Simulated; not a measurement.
The system is CoCl2O2.

```xyz
5
Lattice="3.5809 -3.9270 0.0000 3.5809 3.9270 0.0000 -0.4204 0.0000 3.4576" Properties=species:S:1:pos:R:3 pbc="T T T"
Co    0.0000    0.0000    0.0000
Cl    5.3026    0.0000    1.4797
Cl    1.4388    0.0000    1.9780
O     3.5809   -2.2921    0.0000
O     3.5809    2.2921    0.0000
```

The cell comes from a database or a generator and needn't be the stable form of this composition.

- Program: an electronic-structure code
- Task: relaxation of cell and atoms
- Functional: LDA
- Potentials or basis: built-in PAW
- Cutoff: 420 eV (not typed: the program's choice for these potentials)
- k mesh: 5 × 5 × 8
- Occupations: fermi-dirac, width 0.05 eV
- Spin: collinear spin, ferromagnetic start
- Starting moments: [2.0, 0.0, 0.0, 0.0, 0.0] μB
- Hubbard terms: Co d U = 5 eV

At the start: volume 19.45 Å³/atom.

Question: How do energy, volume and symmetry change on relaxing?

Answer: It ends after 21 steps and the volume is 13.35 Å³/atom (-31.4 %); space group C2/m (No. 12, to 0.05 Å); moment 1.97 μB per cell.

The path:
| step | energy change (eV) | largest force (eV/Å) | volume (Å³) |
| --- | --- | --- | --- |
| 1 | 0.0000 | 0.5065 | 97.24 |
| 2 | -0.2207 | 0.2613 | 85.07 |
| 3 | -0.3527 | 0.9943 | 75.82 |
| 4 | -0.5043 | 1.3512 | 69.38 |
| 5 | -0.6906 | 0.8377 | 65.46 |
| 6 | -0.6846 | 1.0581 | 69.42 |
| 7 | -0.7542 | 0.5525 | 65.84 |
| 8 | -0.7719 | 0.5142 | 68.47 |
| 9 | -0.8123 | 0.0351 | 67.13 |
| 10 | -0.8190 | 0.1211 | 66.35 |
| 11 | -0.8209 | 0.0607 | 66.58 |
| 12 | -0.8205 | 0.0463 | 66.86 |
| 13 | -0.8200 | 0.0245 | 67.07 |
| 14 | -0.8201 | 0.0149 | 67.06 |
| 15 | -0.8200 | 0.0016 | 67.11 |
| 16 | -0.8032 | 0.0044 | 67.11 |
| 17 | -0.8051 | 0.0348 | 66.73 |
| 18 | -0.8052 | 0.0038 | 66.73 |
| 19 | -0.8051 | 0.0040 | 66.75 |
| 20 | -0.8038 | 0.0039 | 66.75 |
| 21 | -0.8038 | 0.0039 | 66.75 |

Final structure:
```yaml
crystal:
  lattice:
    - [3.32343, -2.97701, -0.25198]
    - [3.32343, 2.97701, -0.25198]
    - [-0.63348, 0.00000, 3.42149]
  atoms:
    - { symbol: Co, position: [0.00000, 0.00000, 0.00000] }
    - { symbol: Cl, position: [0.74423, 0.74423, 0.42353] }
    - { symbol: Cl, position: [0.25577, 0.25577, 0.57647] }
    - { symbol: O, position: [0.71488, 0.28512, 0.00000] }
    - { symbol: O, position: [0.28512, 0.71488, 0.00000] }
```

Caveat: the magnetic or orbital state may not be the lowest; the volume moved by over 15 %; the plane-wave basis is chosen anew once the cell has moved, so the energies of steps on either side of that aren't comparable; the pressure holds a Pulay correction of +0.6 GPa for the finite cutoff; a cell with one magnetic atom can't hold antiferromagnetic order, which such compounds often take; the PAW data sets come from PBE, with cores solved anew for the run's functional, which leaves a small shift of forces and pressure.

The LDA+U cell relaxation behind this (5 atoms in its input) took 4.7 min (wall time) on 2 threads of Arm Neoverse V2, with a peak memory of 0.7 GiB. The command was `dft run input.yaml --threads 2 --pin off --max-ram 5632MiB --backend cpu --events-out ev --progress --plain --runs-dir out`. The host was shared, so the time is rough. The program was a development build.
